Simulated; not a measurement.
**ScHg: restoring forces**

Aim: deform ScHg (atom 2 (Hg) moved by (0.069, 0.069, 0.069) Å) and compute stress, forces and field gradients with LAPW, PAW and all-electron datasets made for the crystal.

Method: DFT PBE, scalar-relativistic.

## (1) The system as given

It takes space group Pm-3m (No. 221, cubic). Conventional cell: a = 3.480 Å, b = 3.480 Å, c = 3.480 Å, α = 90.00°, β = 90.00°, γ = 90.00°. Sc (site symmetry m-3m) is surrounded by 8 Hg at 3.01 Å. Hg (site symmetry m-3m) has 8 Sc at 3.01 Å in its first shell of neighbours.

As a file:

```
CELL_PARAMETERS angstrom
3.48000 0.00000 0.00000
0.00000 3.48000 0.00000
0.00000 0.00000 3.48000
ATOMIC_POSITIONS crystal
Sc 0.50000 0.50000 0.50000
Hg 0.00000 0.00000 0.00000
```

Atoms are numbered in the order of the input: Sc1, Hg2.

## (2) The deformed structure

Space group Pm-3m before, R3m after.

## (3) Full-potential LAPW

input.yaml reads:

```yaml
crystal:
  lattice:
    - [3.48, 0.0, 0.0]
    - [0.0, 3.48, 0.0]
    - [0.0, 0.0, 3.48]
  atoms:
    - { symbol: Sc, position: [0.5, 0.5, 0.5] }
    - { symbol: Hg, position: [0.0199086207, 0.0199086207, 0.0199086207] }
kpoints:
  mp_grid: { grid: [12, 12, 12] }
scf:
  occupations: { method: fermi_dirac, width: 0.08 }
hamiltonian:
  xc: pbe
  pseudopotentials: { kind: all_electron, lapw: { basis_error: 0.0005 } }
output:
  forces: true
  stress: true
  eigenvalues: true
```

Started as:

```bash
> dft run input.yaml --threads 1 --pin off --max-ram 2048MiB --backend cpu --events-out ev --progress --plain --runs-dir out
```

The program printed (excerpt; [...] marks lines left out):

```text
LAPW: plane waves up to 8.012 Å⁻¹, error target 5.0e-4 eV per atom; small_component_spin mean_spin; Sc in spheres of 1.396 Å, 11 of its electrons in bands, Dirac shells []; Hg in spheres of 1.498 Å, 44 of its electrons in bands, Dirac shells []
[...]
Pseudopotentials: kind: all_electron
Pseudopotential: Sc, LAPW, valence charge 11, Koelling and Harmon's equation, gaussian nucleus
Pseudopotential: Hg, LAPW, valence charge 44, Koelling and Harmon's equation, gaussian nucleus
Functional definition: PBE
[...]
Crystal: 2 atoms, lattice volume = 42.144 Å³
Basis set: ecut = 244.59396008557943 eV, 365 PW (Γ), exchange–correlation at level 2
Bands: 33, of which v1, the nominal top of the filled ones, is band 28 counted from 1 (27 counted from 0)
Symmetry: 6 space group operations
Space group: R3m (ITA 160), of the structure as read, at distance tolerance 3.5e-5 Å
k-points: 189 of 1728 (time reversal used)
[...]
SCF iter   1: F=—  HF=-554626.708963 eV  |F-HF|=—  |Δ(HF+E_count)|=         —  Δρ=2.13e-2  dr2=2.36e-1  ethr=4.29e-4  ⟨swp⟩=2.5  Hψ=37964  notcnv=0
[...]
the basis was enlarged: its passes take 99.4 KiB over the memory plan, 1 of 1 planned eigensolver slots
[...]
SCF iter  10: F=-554626.273526 eV  HF=-554626.273526 eV  |F-HF|=3.10e-8  |Δ(HF+E_count)|=   1.64e-7  Δρ=1.09e-5  dr2=6.87e-8  ethr=5.04e-10  ⟨swp⟩=2.0  Hψ=18762  notcnv=0
[...]
SCF converged after 10 iterations
Free energy (F): -554626.273526 eV
[...]
E sigma→0 (E₀):  -554626.250234 eV
Entropy (-TS):   -0.046586 eV (-23.293 meV/atom)
Fermi energy:    16.557217 eV
[...]
--- Forces (eV/Å), atoms counted from 1 ---
  atom   1  Sc     0.21318508     0.21318508     0.21318508
  atom   2  Hg    -0.21318405    -0.21318405    -0.21318405
[...]
--- Stress (GPa, compression-positive) ---
        3.540963       0.217665       0.217665
        0.217665       3.540963       0.217665
        0.217665       0.217665       3.540963
  P = ⅓ Tr σ = 3.5410 GPa (35.410 kbar)
--- Band table (eV; the first three rows and the last of 189) ---
[...]
```

It took 1.8 min on 1 thread of Arm Neoverse V1, shared host; peak memory 0.65 GiB.

This run gives: pressure 3.54 GPa; no gap; largest force 0.369 eV/Å.

## (4) PAW on the default files

input.yaml: that of step 3 with these lines changed.

```diff
@@ -14,3 +14,3 @@
   xc: pbe
-  pseudopotentials: { kind: all_electron, lapw: { basis_error: 0.0005 } }
+  pseudopotentials: { kind: paw }
 output:
@@ -19 +19,2 @@
   eigenvalues: true
+  efg: { contact_densities: true }
```

Started as:

```bash
> dft run input.yaml --threads 1 --pin off --max-ram 2048MiB --backend cpu --events-out ev --progress --plain --runs-dir out
```

The program printed (excerpt; [...] marks lines left out):

```text
Hg: output.efg is read without spin–orbit coupling, which moves field gradients at and beside such atoms by some per cent and up to a factor of two; PAW files take it under magnetization.noncollinear and magnetization.spin_orbit
[...]
Pseudopotentials: kind: paw
Pseudopotential: Sc, paw, valence charge 11, recommended cutoff 420 eV (normal)
Pseudopotential: Hg, paw, valence charge 20, recommended cutoff 420 eV (normal)
Functional definition: PBE
[...]
Crystal: 2 atoms, lattice volume = 42.144 Å³
Basis set: ecut = 420 eV, 799 PW (Γ), exchange–correlation on 48×48×48 points (8 copies of the dense FFT grid, shifted against one another)
Bands: 20, of which v1, the nominal top of the filled ones, is band 16 counted from 1 (15 counted from 0)
Symmetry: 6 space group operations
Space group: R3m (ITA 160), of the structure as read, at distance tolerance 3.5e-5 Å
[...]
  atom   2  Hg    -0.21282222    -0.21282222    -0.21282222
[...]
--- Stress (GPa, compression-positive) ---
        3.541060       0.217650       0.217650
        0.217650       3.541060       0.217650
        0.217650       0.217650       3.541060
  P = ⅓ Tr σ = 3.5411 GPa (35.411 kbar)
--- PAW observables at the nuclei: V_zz in 10²¹ V/m², potentials from the cell's mean, atoms counted from 1 ---
  atom   1  Sc V_zz =    -0.017655   η = 0.0000   by run symmetry: allowed
            electrostatic potential = -2374.620738 V   contact ρ = 48557.280901 e/Å³
  atom   2  Hg V_zz =    +0.958703   η = 0.0000   by run symmetry: allowed
            electrostatic potential = -16793.695757 V   contact ρ = 14129550.402567 e/Å³
--- Band table (eV; the first three rows and the last of 189) ---
  k-point 0: bands = ["-100.9195", "-49.3290", "-49.3245", "-49.3245", "-35.4532", "-14.0266", "-14.0231", "-14.0231", "6.0283", "6.5806", "6.5806", "7.4146", "7.4303", "7.4303", "14.9351", "14.9351", "17.0846", "17.0846", "17.0926", "19.5819"]
[...]
```

It took 12 s on 1 thread of Arm Neoverse V1, shared host; peak memory 0.5 GiB.

In short: pressure 3.54 GPa; no gap; largest force 0.369 eV/Å; Vzz Sc1 -0.02 (η = 0.00), Hg2 0.96 (η = 0.00) (10²¹ V/m²).

## (5) Datasets made for this crystal

input.yaml: that of step 4 with these lines changed.

```diff
@@ -14,3 +14,3 @@
   xc: pbe
-  pseudopotentials: { kind: paw }
+  pseudopotentials: { kind: all_electron, datasets: crystal }
 output:
```

Started as:

```bash
> dft run input.yaml --threads 1 --pin off --max-ram 2048MiB --backend cpu --events-out ev --progress --plain --runs-dir out
```

The program printed (excerpt; [...] marks lines left out):

```text
[...]
band count auto-derived: 21 (N_el = 31.0; filled up to band 16; 20 by the electrons, moments and atoms)
Hg: output.efg is read without spin–orbit coupling, which moves field gradients at and beside such atoms by some per cent and up to a factor of two; PAW files take it under magnetization.noncollinear and magnetization.spin_orbit
[...]
Pseudopotentials: kind: all_electron
Pseudopotential: Sc, paw, valence charge 11, recommended cutoff 260 eV (normal), Koelling and Harmon's equation, gaussian nucleus
Pseudopotential: Hg, paw, valence charge 20, recommended cutoff 260 eV (normal), Koelling and Harmon's equation, gaussian nucleus
Functional definition: PBE
[...]
Crystal: 2 atoms, lattice volume = 42.144 Å³
Basis set: ecut = 260 eV, 389 PW (Γ), exchange–correlation on 40×40×40 points (8 copies of the dense FFT grid, shifted against one another)
[...]
  atom   1  Sc     0.21324384     0.21324384     0.21324384
  atom   2  Hg    -0.21323928    -0.21323928    -0.21323928
[...]
--- Stress (GPa, compression-positive) ---
        3.542860       0.217634       0.217634
        0.217634       3.542860       0.217634
        0.217634       0.217634       3.542860
  P = ⅓ Tr σ = 3.5429 GPa (35.429 kbar)
--- PAW observables at the nuclei: V_zz in 10²¹ V/m², potentials from the cell's mean, atoms counted from 1 ---
  atom   1  Sc V_zz =    -0.021121   η = 0.0000   by run symmetry: allowed
            electrostatic potential = -2374.580916 V   contact ρ = 48603.086843 e/Å³
  atom   2  Hg V_zz =    +0.957727   η = 0.0000   by run symmetry: allowed
            electrostatic potential = -16793.669789 V   contact ρ = 14120828.335258 e/Å³
--- Band table (eV; the first three rows and the last of 189) ---
  k-point 0: bands = ["-98.9888", "-47.3953", "-47.3911", "-47.3911", "-33.5204", "-12.0927", "-12.0892", "-12.0892", "7.9632", "8.5147", "8.5147", "9.3497", "9.3652", "9.3652", "16.8694", "16.8694", "19.0192", "19.0192", "19.0273"]
[...]
```

It took 56 s on 1 thread of Arm Neoverse V1, shared host; peak memory 0.86 GiB.

In short: pressure 3.54 GPa; no gap; largest force 0.369 eV/Å; Vzz Sc1 -0.02 (η = 0.00), Hg2 0.96 (η = 0.00) (10²¹ V/m²).

## (6) Stress and forces compared

Stress (GPa, compression positive):

```csv
method,xx,yy,zz,yz,xz,xy
LAPW,3.54,3.54,3.54,0.22,0.22,0.22
PAW,3.54,3.54,3.54,0.22,0.22,0.22
crystal datasets,3.54,3.54,3.54,0.22,0.22,0.22
```

Forces (eV/Å):

```csv
atom,LAPW x,LAPW y,LAPW z,PAW x,PAW y,PAW z,crystal datasets x,crystal datasets y,crystal datasets z
Sc1,0.213,0.213,0.213,0.213,0.213,0.213,0.213,0.213,0.213
Hg2,-0.213,-0.213,-0.213,-0.213,-0.213,-0.213,-0.213,-0.213,-0.213
```

| method | pressure (GPa) | largest force (eV/Å) | Vzz Sc1 (10²¹ V/m²) | Vzz Hg2 (10²¹ V/m²) | SCF cycles, by the record's count | time |
| --- | --- | --- | --- | --- | --- | --- |
| LAPW | 3.54 | 0.369 | – | – | 10 | 1.8 min |
| PAW | 3.54 | 0.369 | -0.02 | 0.96 | 6 | 12 s |
| crystal datasets | 3.54 | 0.369 | -0.02 | 0.96 | 10 | 56 s |

## (7) Outcome

| quantity | value |
| --- | --- |
| pressure | LAPW 3.54, PAW 3.54, crystal datasets 3.54 GPa |
| largest shear or deviatoric stress (LAPW) | 0.22 GPa |
| force on Hg2 along the move | -0.369 eV/Å |

**Reading.** Hg2 feels a force against its move, a stiffness of 3.08 eV/Å² with all periodic images moving together. No run of the undeformed cell stands beside it, so pressure and stress hold what the given cell had before the change, as far as its symmetry allows. PAW: stress within 0.01 GPa of LAPW, forces within 1 meV/Å. Crystal datasets: stress within 0.01 GPa of LAPW, forces within 1 meV/Å. Spin-orbit coupling is left out, though the cell holds Hg; in elements this heavy it can shift bands and gaps by tenths of an eV.
